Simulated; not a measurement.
# Li: energies, forces and stress near the listed structure

How do energy, forces, pressure and gap of Li change under moves of single atoms, random distortions, swapped elements, distortions that keep the symmetry, other functionals? Each case is one self-consistent run.

Computed with an electronic-structure code (DFT PBE, scalar-relativistic, plane waves, PAW, unless a step's input says otherwise).

1 further run of the same task is left out (set aside as unsound or not needed).

**1. The starting structure**

Symmetry: Im-3m, No. 229, cubic system. Conventional cell: a = 3.500 Å, b = 3.500 Å, c = 3.500 Å, α = 90.00°, β = 90.00°, γ = 90.00°. Li (site symmetry m-3m) has 8 Li at 3.03 Å as nearest neighbours.

Structure file:

```cif
data_structure
_symmetry_space_group_name_H-M 'P 1'
_symmetry_Int_Tables_number 1
_cell_length_a 3.0311
_cell_length_b 3.0311
_cell_length_c 3.0311
_cell_angle_alpha 109.471
_cell_angle_beta 109.471
_cell_angle_gamma 109.471
_cell_volume 21.44
loop_
_atom_site_label
_atom_site_type_symbol
_atom_site_fract_x
_atom_site_fract_y
_atom_site_fract_z
_atom_site_occupancy
Li1 Li 0.00000 0.00000 0.00000 1
```

The structure comes from the Crystallography Open Database.

**2. One element swapped, cell strained: Li → Na, first probe**

Against the listed cell: Na takes all sites of Li, and lengths are scaled by 1.178 as a first guess of the size; strain xx, yy, zz, yz, xz, xy = +3.5, +3.5, +3.5, +0.0, +0.0, +0.0 %.

File input.yaml:

```yaml
crystal:
  lattice:
    - [-2.1348891484, 2.1348891484, 2.1348891484]
    - [2.1348891484, -2.1348891484, 2.1348891484]
    - [2.1348891484, 2.1348891484, -2.1348891484]
  atoms:
    - { symbol: Na, position: [0.0, 0.0, 0.0] }
basis:
  ecutwfc: 420
kpoints:
  mp_grid: { grid: [6, 6, 6] }
hamiltonian:
  xc: pbe
scf:
  occupations: { method: gaussian, width: 0.1 }
output:
  forces: true
  stress: true
  eigenvalues: true
```

The log of the run:

```text
[... 30 lines left out ...]
SCF 1 converged in 6 iterations: F = -1486.384548 eV  dr2 = 1.72e-11
SCF converged after 6 iterations
Free energy (F): -1486.384548 eV
Harris-Foulkes:  -1486.384548 eV  (|F-HF|=2.16e-11)
Internal energy: -1486.372165 eV  (E = F + TS)
E sigma→0 (E₀):  -1486.378357 eV
Entropy (-TS):   -0.012383 eV (-12.383 meV/atom)
Fermi energy:    1.563180 eV
--- Per-component energies (eV) ---
  E_band       = -243.167448
  E_kinetic    = 120.089760
  E_local      = -1456.839498  (includes V_loc(G=0)·N_el)
  E_nonlocal   = 115.073744
  E_hartree    = 533.807902
  E_xc         = -38.276722
  E_vxc        = -49.177881  (∫ρ·V_xc dr)
  E_paw        = -263.164343  (= ΣΔE_a)
  E_vpaw       = -39.929246  (= ΣTr[D̂ρ^β])
  E_aug_tail   = -0.000034  (compensation charges beyond the density's cutoff)
  E_ewald      = -497.062973
  E_smearing   = -0.012383  (= −TS)
  E_closure    = 0.000000  (closes the sum)
  Σ components = -1486.384548   (vs F -1486.384548, Δ=0.00e0)
--- Forces (eV/Å), atoms counted from 1 ---
  atom   1  Na     0.00000000     0.00000000     0.00000000
  max |Σ_I F_I| component: 1.03e-32 eV/Å
--- Stress (GPa, compression-positive) ---
       -0.271834      -0.000000       0.000000
       -0.000000      -0.271834       0.000000
        0.000000      -0.000000      -0.271834
  P = ⅓ Tr σ = -0.2718 GPa (-2.718 kbar)
--- Band table (eV; the first three rows and the last of 16) ---
  k-point 0: bands = ["-51.4985", "-23.4043", "-23.4043", "-23.4043", "-1.6376", "12.9548", "12.9548", "12.9548", "13.9284"]
  k-point 1: bands = ["-51.4981", "-23.4118", "-23.4069", "-23.4043", "-1.1668", "9.3669", "11.3193", "11.7652", "12.1472"]
  k-point 2: bands = ["-51.4973", "-23.4267", "-23.4120", "-23.4042", "0.2221", "5.5656", "9.9930", "10.7172", "10.9232"]
  k-point 15: bands = ["-51.4957", "-23.4261", "-23.4261", "-23.4261", "5.9784", "5.9784", "6.2671", "6.2671", "6.2671"]
```

Run time: 0.46 s. Hardware: 1 thread of an x86-64 CPU, shared host; peak memory 0.31 GiB.

**3. One element swapped, cell strained: Li → Na**

Edit input.yaml of step 2 so:

```diff
@@ -10,3 +10,3 @@
 kpoints:
-  mp_grid: { grid: [6, 6, 6] }
+  mp_grid: { grid: [14, 14, 14] }
 hamiltonian:
```

The log of the run, shortened:

```text
Warning: RAYON_NUM_THREADS=1 ignored (pool sized by the plan → 1); use --threads N
[...]
Pseudopotentials: kind: paw
Pseudopotential: Na, paw, valence charge 9, recommended cutoff 420 eV (normal), Na.paw
Functional definition: PBE
[...]
Crystal: 1 atoms, lattice volume = 38.921 Å³
Basis set: ecut = 420 eV, 767 PW (Γ), exchange–correlation on 50×50×50 points (8 copies of the dense FFT grid, shifted against one another)
Bands: 9, of which v1, the nominal top of the filled ones, is band 5 counted from 1 (4 counted from 0)
Symmetry: 48 space group operations
Space group: Im-3m (ITA 229), of the structure as read, at distance tolerance 3.4e-5 Å
k-points: 104 of 2744
[...]
SCF iter   1: F=—  HF=-1486.414986 eV  |F-HF|=—  |Δ(HF+E_count)|=         —  Δρ=4.79e-4  dr2=4.29e-5  ethr=1.77e-3  ⟨swp⟩=4.9  Hψ=5990  notcnv=0
[...]
SCF iter   6: F=-1486.414883 eV  HF=-1486.414883 eV  |F-HF|=9.53e-10  |Δ(HF+E_count)|=   8.71e-9  Δρ=2.25e-6  dr2=1.08e-9  ethr=2.08e-10  ⟨swp⟩=3.2  Hψ=3406  notcnv=0
[...]
SCF converged after 6 iterations
Free energy (F): -1486.414883 eV
[...]
E sigma→0 (E₀):  -1486.413343 eV
Entropy (-TS):   -0.003079 eV (-3.079 meV/atom)
Fermi energy:    1.512563 eV
[...]
--- Forces (eV/Å), atoms counted from 1 ---
  atom   1  Na     0.00000000     0.00000000     0.00000000
[...]
--- Stress (GPa, compression-positive) ---
       -0.365627       0.000000       0.000000
        0.000000      -0.365627      -0.000000
       -0.000000       0.000000      -0.365627
  P = ⅓ Tr σ = -0.3656 GPa (-3.656 kbar)
--- Band table (eV; the first three rows and the last of 104) ---
  k-point 0: bands = ["-51.4975", "-23.4034", "-23.4034", "-23.4034", "-1.6373", "12.9550", "12.9550", "12.9550", "13.9288"]
[...]
```

Run time: 1.7 s. Hardware: 1 thread of an x86-64 CPU, shared host; peak memory 0.35 GiB.

**4. A distortion that keeps the symmetry**

What differs from the listed cell: strain xx, yy, zz, yz, xz, xy = -2.6, -2.6, -2.6, +0.0, +0.0, +0.0 %.

File input.yaml:

```yaml
crystal:
  lattice:
    - [-1.7046225, 1.7046225, 1.7046225]
    - [1.7046225, -1.7046225, 1.7046225]
    - [1.7046225, 1.7046225, -1.7046225]
  atoms:
    - { symbol: Li, position: [0.0, 0.0, 0.0] }
basis:
  ecutwfc: 420
kpoints:
  mp_grid: { grid: [16, 16, 16] }
hamiltonian:
  xc: pbe
scf:
  occupations: { method: gaussian, width: 0.1 }
output:
  forces: true
  stress: true
  eigenvalues: true
  populations: true
```

The log of the run, shortened:

```text
Warning: RAYON_NUM_THREADS=1 ignored (pool sized by the plan → 1); use --threads N
[...]
[... 1 set-up line as earlier in the session ...]
Pseudopotential: Li, paw, valence charge 3, recommended cutoff 420 eV (normal), Li.paw
[... 1 set-up line as earlier in the session ...]
[...]
Crystal: 1 atoms, lattice volume = 19.813 Å³
Basis set: ecut = 420 eV, 381 PW (Γ), exchange–correlation on 40×40×40 points (8 copies of the dense FFT grid, shifted against one another)
Bands: 6, of which v1, the nominal top of the filled ones, is band 2 counted from 1 (1 counted from 0)
[... 1 set-up line as earlier in the session ...]
Space group: Im-3m (ITA 229), of the structure as read, at distance tolerance 2.7e-5 Å
k-points: 145 of 4096
[...]
SCF iter   1: F=—  HF=-204.687598 eV  |F-HF|=—  |Δ(HF+E_count)|=         —  Δρ=1.25e-4  dr2=1.86e-6  ethr=1.77e-3  ⟨swp⟩=4.1  Hψ=6823  notcnv=0
[...]
SCF iter   6: F=-204.687589 eV  HF=-204.687589 eV  |F-HF|=5.68e-14  |Δ(HF+E_count)|=  1.99e-13  Δρ=1.39e-9  dr2=1.88e-16  ethr=1.00e-12  ⟨swp⟩=1.8  Hψ=2711  notcnv=0
[...]
SCF converged after 6 iterations
Free energy (F): -204.687589 eV
[...]
E sigma→0 (E₀):  -204.686153 eV
Entropy (-TS):   -0.002872 eV (-2.872 meV/atom)
Fermi energy:    1.086983 eV
[...]
--- Forces (eV/Å), atoms counted from 1 ---
  atom   1  Li     0.00000000     0.00000000     0.00000000
[...]
--- Stress (GPa, compression-positive) ---
        0.327039      -0.000000       0.000000
        0.000000       0.327039      -0.000000
       -0.000000       0.000000       0.327039
  P = ⅓ Tr σ = 0.3270 GPa (3.270 kbar)
--- Band table (eV; the first three rows and the last of 145) ---
  k-point 0: bands = ["-45.3789", "-2.5069", "15.9446", "15.9446", "15.9446", "20.7539"]
[...]
--- Löwdin populations: 1 site ---
  site symbol       q [e]
     0     Li      2.9147
  spilling = 0.028446 (of n_electrons = 3.000000)
```

Wall time 1.4 s (1 thread of an x86-64 CPU, shared host); peak memory 0.33 GiB.

By site:

```
atom  Löwdin electrons
 Li1              2.91
```

**5. A random distortion, cell strained**

What differs from the listed cell: strain xx, yy, zz, yz, xz, xy = -4.0, -4.2, -3.4, +0.5, +0.3, +0.1 %.

File input.yaml:

```yaml
crystal:
  lattice:
    - [-1.6731575, 1.6828, 1.6937375]
    - [1.6837975, -1.6653, 1.6868775]
    - [1.6774975, 1.66964, -1.6762375]
  atoms:
    - { symbol: Li, position: [0.0, 0.0, 0.0] }
basis:
  ecutwfc: 420
kpoints:
  mp_grid: { grid: [16, 16, 16] }
hamiltonian:
  xc: pbe
scf:
  occupations: { method: gaussian, width: 0.1 }
output:
  forces: true
  stress: true
  eigenvalues: true
```

The log of the run, shortened:

```text
Warning: RAYON_NUM_THREADS=1 ignored (pool sized by the plan → 1); use --threads N
[...]
[... 3 set-up lines as earlier in the session ...]
[...]
Crystal: 1 atoms, lattice volume = 19.047 Å³
Basis set: ecut = 420 eV, 369 PW (Γ), exchange–correlation on 40×40×40 points (8 copies of the dense FFT grid, shifted against one another)
Bands: 6, of which v1, the nominal top of the filled ones, is band 2 counted from 1 (1 counted from 0)
Symmetry: 2 space group operations
Space group: P-1 (ITA 2), of the structure as read, at distance tolerance 2.7e-5 Å
k-points: 2052 of 4096
[...]
SCF iter   1: F=—  HF=-204.684485 eV  |F-HF|=—  |Δ(HF+E_count)|=         —  Δρ=1.20e-4  dr2=1.11e-6  ethr=1.77e-3  ⟨swp⟩=4.1  Hψ=95766  notcnv=0
[...]
SCF iter   6: F=-204.684481 eV  HF=-204.684481 eV  |F-HF|=2.84e-14  |Δ(HF+E_count)|=  7.39e-13  Δρ=2.23e-9  dr2=4.00e-16  ethr=1.00e-12  ⟨swp⟩=1.7  Hψ=37785  notcnv=0
[...]
SCF converged after 6 iterations
Free energy (F): -204.684481 eV
[...]
E sigma→0 (E₀):  -204.683082 eV
Entropy (-TS):   -0.002798 eV (-2.798 meV/atom)
Fermi energy:    1.219031 eV
[...]
--- Forces (eV/Å), atoms counted from 1 ---
  atom   1  Li     0.00000000     0.00000000     0.00000000
[...]
--- Stress (GPa, compression-positive) ---
        0.956989      -0.021172      -0.056547
       -0.021172       0.949724      -0.093551
       -0.056547      -0.093551       0.965377
  P = ⅓ Tr σ = 0.9574 GPa (9.574 kbar)
--- Band table (eV; the first three rows and the last of 2052) ---
  k-point 0: bands = ["-45.1825", "-2.4265", "16.3727", "16.5251", "16.5971", "21.2720"]
[...]
```

Run time: 12 s. Hardware: 1 thread of an x86-64 CPU, shared host; peak memory 0.64 GiB.

**6. A single atom displaced**

The change: atom 1 (Li) moved by 0.09 Å.

File input.yaml:

```yaml
crystal:
  lattice:
    - [-1.75, 1.75, 1.75]
    - [1.75, -1.75, 1.75]
    - [1.75, 1.75, -1.75]
  atoms:
    - { symbol: Li, position: [-0.0025428571, 0.02314, 0.0255114286] }
basis:
  ecutwfc: 420
kpoints:
  mp_grid: { grid: [14, 14, 14] }
hamiltonian:
  xc: pbe
scf:
  occupations: { method: gaussian, width: 0.1 }
output:
  forces: true
  stress: true
  eigenvalues: true
```

The log of the run, shortened:

```text
Warning: RAYON_NUM_THREADS=1 ignored (pool sized by the plan → 1); use --threads N
[...]
[... 3 set-up lines as earlier in the session ...]
[...]
Crystal: 1 atoms, lattice volume = 21.438 Å³
Basis set: ecut = 420 eV, 429 PW (Γ), exchange–correlation on 48×48×48 points (8 copies of the dense FFT grid, shifted against one another)
Bands: 6, of which v1, the nominal top of the filled ones, is band 2 counted from 1 (1 counted from 0)
[... 1 set-up line as earlier in the session ...]
Space group: Im-3m (ITA 229), of the structure as read, at distance tolerance 2.8e-5 Å
k-points: 104 of 2744
[...]
SCF iter   1: F=—  HF=-204.684001 eV  |F-HF|=—  |Δ(HF+E_count)|=         —  Δρ=1.63e-4  dr2=4.56e-6  ethr=1.77e-3  ⟨swp⟩=4.1  Hψ=4868  notcnv=0
[...]
SCF iter   6: F=-204.684001 eV  HF=-204.684001 eV  |F-HF|=0.00e0  |Δ(HF+E_count)|=  3.98e-13  Δρ=4.83e-9  dr2=3.35e-15  ethr=1.00e-12  ⟨swp⟩=1.8  Hψ=1950  notcnv=0
[...]
SCF converged after 6 iterations
Free energy (F): -204.684001 eV
[...]
E sigma→0 (E₀):  -204.682289 eV
Entropy (-TS):   -0.003423 eV (-3.423 meV/atom)
Fermi energy:    0.831132 eV
[...]
--- Forces (eV/Å), atoms counted from 1 ---
  atom   1  Li     0.00000000     0.00000000    -0.00000000
[...]
--- Stress (GPa, compression-positive) ---
       -0.699147       0.000000      -0.000000
        0.000000      -0.699147       0.000000
        0.000000      -0.000000      -0.699147
  P = ⅓ Tr σ = -0.6991 GPa (-6.991 kbar)
--- Band table (eV; the first three rows and the last of 104) ---
  k-point 0: bands = ["-45.7626", "-2.6508", "14.8785", "14.8785", "14.8785", "19.5322"]
[...]
```

It took 1.2 s on 1 thread of an x86-64 CPU, shared host; peak memory 0.32 GiB.

**7. One atom moved**

The change: atom 1 (Li) moved by 0.38 Å.

Edit input.yaml of step 6 so:

```diff
@@ -6,3 +6,3 @@
   atoms:
-    - { symbol: Li, position: [-0.0025428571, 0.02314, 0.0255114286] }
+    - { symbol: Li, position: [0.1071428571, 0.0, 0.1071428571] }
 basis:
```

The log of the run, shortened:

```text
Warning: RAYON_NUM_THREADS=1 ignored (pool sized by the plan → 1); use --threads N
[...]
[... 3 set-up lines as earlier in the session ...]
[...]
Crystal: 1 atoms, lattice volume = 21.438 Å³
Basis set: ecut = 420 eV, 429 PW (Γ), exchange–correlation on 48×48×48 points (8 copies of the dense FFT grid, shifted against one another)
Bands: 6, of which v1, the nominal top of the filled ones, is band 2 counted from 1 (1 counted from 0)
[... 2 set-up lines as earlier in the session ...]
k-points: 104 of 2744
[...]
SCF iter   1: F=—  HF=-204.684001 eV  |F-HF|=—  |Δ(HF+E_count)|=         —  Δρ=1.63e-4  dr2=4.56e-6  ethr=1.77e-3  ⟨swp⟩=4.1  Hψ=4868  notcnv=0
[...]
SCF iter   6: F=-204.684001 eV  HF=-204.684001 eV  |F-HF|=5.68e-14  |Δ(HF+E_count)|=  3.13e-13  Δρ=4.84e-9  dr2=3.37e-15  ethr=1.00e-12  ⟨swp⟩=1.8  Hψ=1950  notcnv=0
[...]
SCF converged after 6 iterations
Free energy (F): -204.684001 eV
[...]
E sigma→0 (E₀):  -204.682289 eV
Entropy (-TS):   -0.003423 eV (-3.423 meV/atom)
Fermi energy:    0.831132 eV
[...]
--- Forces (eV/Å), atoms counted from 1 ---
  atom   1  Li     0.00000000    -0.00000000     0.00000000
[...]
--- Stress (GPa, compression-positive) ---
       -0.699147       0.000000       0.000000
        0.000000      -0.699147      -0.000000
        0.000000       0.000000      -0.699147
  P = ⅓ Tr σ = -0.6991 GPa (-6.991 kbar)
--- Band table (eV; the first three rows and the last of 104) ---
  k-point 0: bands = ["-45.7626", "-2.6508", "14.8785", "14.8785", "14.8785", "19.5322"]
[...]
```

Run time: 0.96 s. Hardware: 1 thread of an x86-64 CPU, shared host; peak memory 0.31 GiB.

**8. A single atom displaced**

Against the listed cell: atom 1 (Li) moved by 0.04 Å.

Edit input.yaml of step 7 so:

```diff
@@ -6,3 +6,3 @@
   atoms:
-    - { symbol: Li, position: [0.1071428571, 0.0, 0.1071428571] }
+    - { symbol: Li, position: [0.0128571429, 0.0, 0.0128571429] }
 basis:
```

The log of the run, shortened:

```text
Warning: RAYON_NUM_THREADS=1 ignored (pool sized by the plan → 1); use --threads N
[...]
[... 3 set-up lines as earlier in the session ...]
[...]
Crystal: 1 atoms, lattice volume = 21.438 Å³
Basis set: ecut = 420 eV, 429 PW (Γ), exchange–correlation on 48×48×48 points (8 copies of the dense FFT grid, shifted against one another)
Bands: 6, of which v1, the nominal top of the filled ones, is band 2 counted from 1 (1 counted from 0)
[... 2 set-up lines as earlier in the session ...]
k-points: 104 of 2744
[...]
SCF iter   1: F=—  HF=-204.684001 eV  |F-HF|=—  |Δ(HF+E_count)|=         —  Δρ=1.63e-4  dr2=4.56e-6  ethr=1.77e-3  ⟨swp⟩=4.1  Hψ=4868  notcnv=0
[...]
SCF iter   6: F=-204.684001 eV  HF=-204.684001 eV  |F-HF|=2.84e-14  |Δ(HF+E_count)|=  3.13e-13  Δρ=4.84e-9  dr2=3.36e-15  ethr=1.00e-12  ⟨swp⟩=1.8  Hψ=1950  notcnv=0
[...]
SCF converged after 6 iterations
Free energy (F): -204.684001 eV
[...]
E sigma→0 (E₀):  -204.682289 eV
Entropy (-TS):   -0.003423 eV (-3.423 meV/atom)
Fermi energy:    0.831132 eV
[...]
--- Forces (eV/Å), atoms counted from 1 ---
  atom   1  Li    -0.00000000     0.00000000    -0.00000000
[...]
--- Stress (GPa, compression-positive) ---
       -0.699147      -0.000000      -0.000000
       -0.000000      -0.699147      -0.000000
        0.000000       0.000000      -0.699147
  P = ⅓ Tr σ = -0.6991 GPa (-6.991 kbar)
--- Band table (eV; the first three rows and the last of 104) ---
  k-point 0: bands = ["-45.7626", "-2.6508", "14.8785", "14.8785", "14.8785", "19.5322"]
[...]
```

Wall time 0.96 s (1 thread of an x86-64 CPU, shared host); peak memory 0.31 GiB.

**9. Another functional, on a distorted cell: LDA**

The change: strain xx, yy, zz, yz, xz, xy = +0.8, +0.8, +0.8, +0.0, +0.0, +0.0 %.

File input.yaml:

```yaml
crystal:
  lattice:
    - [-1.764, 1.764, 1.764]
    - [1.764, -1.764, 1.764]
    - [1.764, 1.764, -1.764]
  atoms:
    - { symbol: Li, position: [0.0, 0.0, 0.0] }
basis:
  ecutwfc: 420
kpoints:
  mp_grid: { grid: [16, 16, 16] }
hamiltonian:
  xc: lda
scf:
  occupations: { method: gaussian, width: 0.1 }
output:
  forces: true
  stress: true
  eigenvalues: true
```

The log of the run, shortened:

```text
Warning: RAYON_NUM_THREADS=1 ignored (pool sized by the plan → 1); use --threads N
[...]
[... 2 set-up lines as earlier in the session ...]
Functional definition: SPW92
[...]
Crystal: 1 atoms, lattice volume = 21.956 Å³
Basis set: ecut = 420 eV, 429 PW (Γ)
Bands: 6, of which v1, the nominal top of the filled ones, is band 2 counted from 1 (1 counted from 0)
[... 2 set-up lines as earlier in the session ...]
k-points: 145 of 4096
[...]
SCF iter   1: F=—  HF=-201.628307 eV  |F-HF|=—  |Δ(HF+E_count)|=         —  Δρ=4.21e-3  dr2=1.04e-3  ethr=1.77e-3  ⟨swp⟩=3.2  Hψ=6615  notcnv=0
[...]
SCF iter   6: F=-201.624032 eV  HF=-201.624032 eV  |F-HF|=2.84e-14  |Δ(HF+E_count)|=  1.88e-12  Δρ=4.88e-9  dr2=1.93e-15  ethr=1.00e-12  ⟨swp⟩=2.1  Hψ=2746  notcnv=0
[...]
SCF converged after 6 iterations
Free energy (F): -201.624032 eV
[...]
E sigma→0 (E₀):  -201.622566 eV
Entropy (-TS):   -0.002932 eV (-2.932 meV/atom)
Fermi energy:    0.660095 eV
[...]
--- Forces (eV/Å), atoms counted from 1 ---
  atom   1  Li     0.00000000     0.00000000    -0.00000000
[...]
--- Stress (GPa, compression-positive) ---
       -1.699638       0.000000       0.000000
       -0.000000      -1.699638       0.000000
       -0.000000      -0.000000      -1.699638
  P = ⅓ Tr σ = -1.6996 GPa (-16.996 kbar)
--- Band table (eV; the first three rows and the last of 145) ---
  k-point 0: bands = ["-45.0824", "-2.7394", "14.1996", "14.1996", "14.1996", "19.0518"]
[...]
```

It took 1.1 s on 1 thread of an x86-64 CPU, shared host; peak memory 0.33 GiB.

**10. A distortion that keeps the symmetry**

Against the listed cell: strain xx, yy, zz, yz, xz, xy = -2.8, -2.8, -2.8, +0.0, +0.0, +0.0 %.

Edit input.yaml of step 9 so:

```diff
@@ -2,5 +2,5 @@
   lattice:
-    - [-1.764, 1.764, 1.764]
-    - [1.764, -1.764, 1.764]
-    - [1.764, 1.764, -1.764]
+    - [-1.7009125, 1.7009125, 1.7009125]
+    - [1.7009125, -1.7009125, 1.7009125]
+    - [1.7009125, 1.7009125, -1.7009125]
   atoms:
@@ -12,3 +12,3 @@
 hamiltonian:
-  xc: lda
+  xc: pbe
 scf:
```

The log of the run, shortened:

```text
Warning: RAYON_NUM_THREADS=1 ignored (pool sized by the plan → 1); use --threads N
[...]
[... 3 set-up lines as earlier in the session ...]
[...]
Crystal: 1 atoms, lattice volume = 19.684 Å³
Basis set: ecut = 420 eV, 381 PW (Γ), exchange–correlation on 40×40×40 points (8 copies of the dense FFT grid, shifted against one another)
Bands: 6, of which v1, the nominal top of the filled ones, is band 2 counted from 1 (1 counted from 0)
[... 2 set-up lines as earlier in the session ...]
k-points: 145 of 4096
[...]
SCF iter   1: F=—  HF=-204.687294 eV  |F-HF|=—  |Δ(HF+E_count)|=         —  Δρ=1.23e-4  dr2=1.65e-6  ethr=1.77e-3  ⟨swp⟩=4.1  Hψ=6818  notcnv=0
[...]
SCF iter   6: F=-204.687285 eV  HF=-204.687285 eV  |F-HF|=0.00e0  |Δ(HF+E_count)|=  4.55e-13  Δρ=1.49e-9  dr2=2.08e-16  ethr=1.00e-12  ⟨swp⟩=1.8  Hψ=2711  notcnv=0
[...]
SCF converged after 6 iterations
Free energy (F): -204.687285 eV
[...]
E sigma→0 (E₀):  -204.685849 eV
Entropy (-TS):   -0.002872 eV (-2.872 meV/atom)
Fermi energy:    1.108528 eV
[...]
--- Forces (eV/Å), atoms counted from 1 ---
  atom   1  Li     0.00000000     0.00000000     0.00000000
[...]
--- Stress (GPa, compression-positive) ---
        0.426180       0.000000       0.000000
       -0.000000       0.426180       0.000000
        0.000000      -0.000000       0.426180
  P = ⅓ Tr σ = 0.4262 GPa (4.262 kbar)
--- Band table (eV; the first three rows and the last of 145) ---
  k-point 0: bands = ["-45.3465", "-2.4939", "16.0357", "16.0357", "16.0357", "20.8583"]
[...]
```

Wall time 1.1 s (1 thread of an x86-64 CPU, shared host); peak memory 0.33 GiB.

**11. Results**

| step | case | energy (meV/atom) | pressure (GPa) | largest force (eV/Å) | gap on the mesh (eV) |
| --- | --- | --- | --- | --- | --- |
| 3 | one element swapped, cell strained: Li → Na | n/a | -0.4 | 0.00 | 0.00 |
| 4 | a distortion that keeps the symmetry | +0.0 | 0.3 | 0.00 | 0.00 |
| 5 | a random distortion, cell strained | +3.1 | 1.0 | 0.00 | 0.00 |
| 6 | a single atom displaced | +3.9* | -0.7 | 0.00 | 0.00 |
| 7 | one atom moved | +3.9* | -0.7 | 0.00 | 0.00 |
| 8 | a single atom displaced | +3.9* | -0.7 | 0.00 | 0.00 |
| 9 | another functional, on a distorted cell: LDA | n/a | -1.7 | 0.00 | 0.00 |
| 10 | a distortion that keeps the symmetry | +0.3 | 0.4 | 0.00 | 0.00 |

Energies are counted from step 4, with the smearing taken to zero; a star marks another k mesh, which can shift energies by itself, so starred rows don't rank against the others. Other atoms or functionals have another zero of energy (n/a). A gap of 0.00 means none on the mesh at this level.

What this shows: With one atom in the cell, moving it shifts the whole crystal, so no force arises from that. The distorted cells of the listed formula and level show no gap on the mesh.
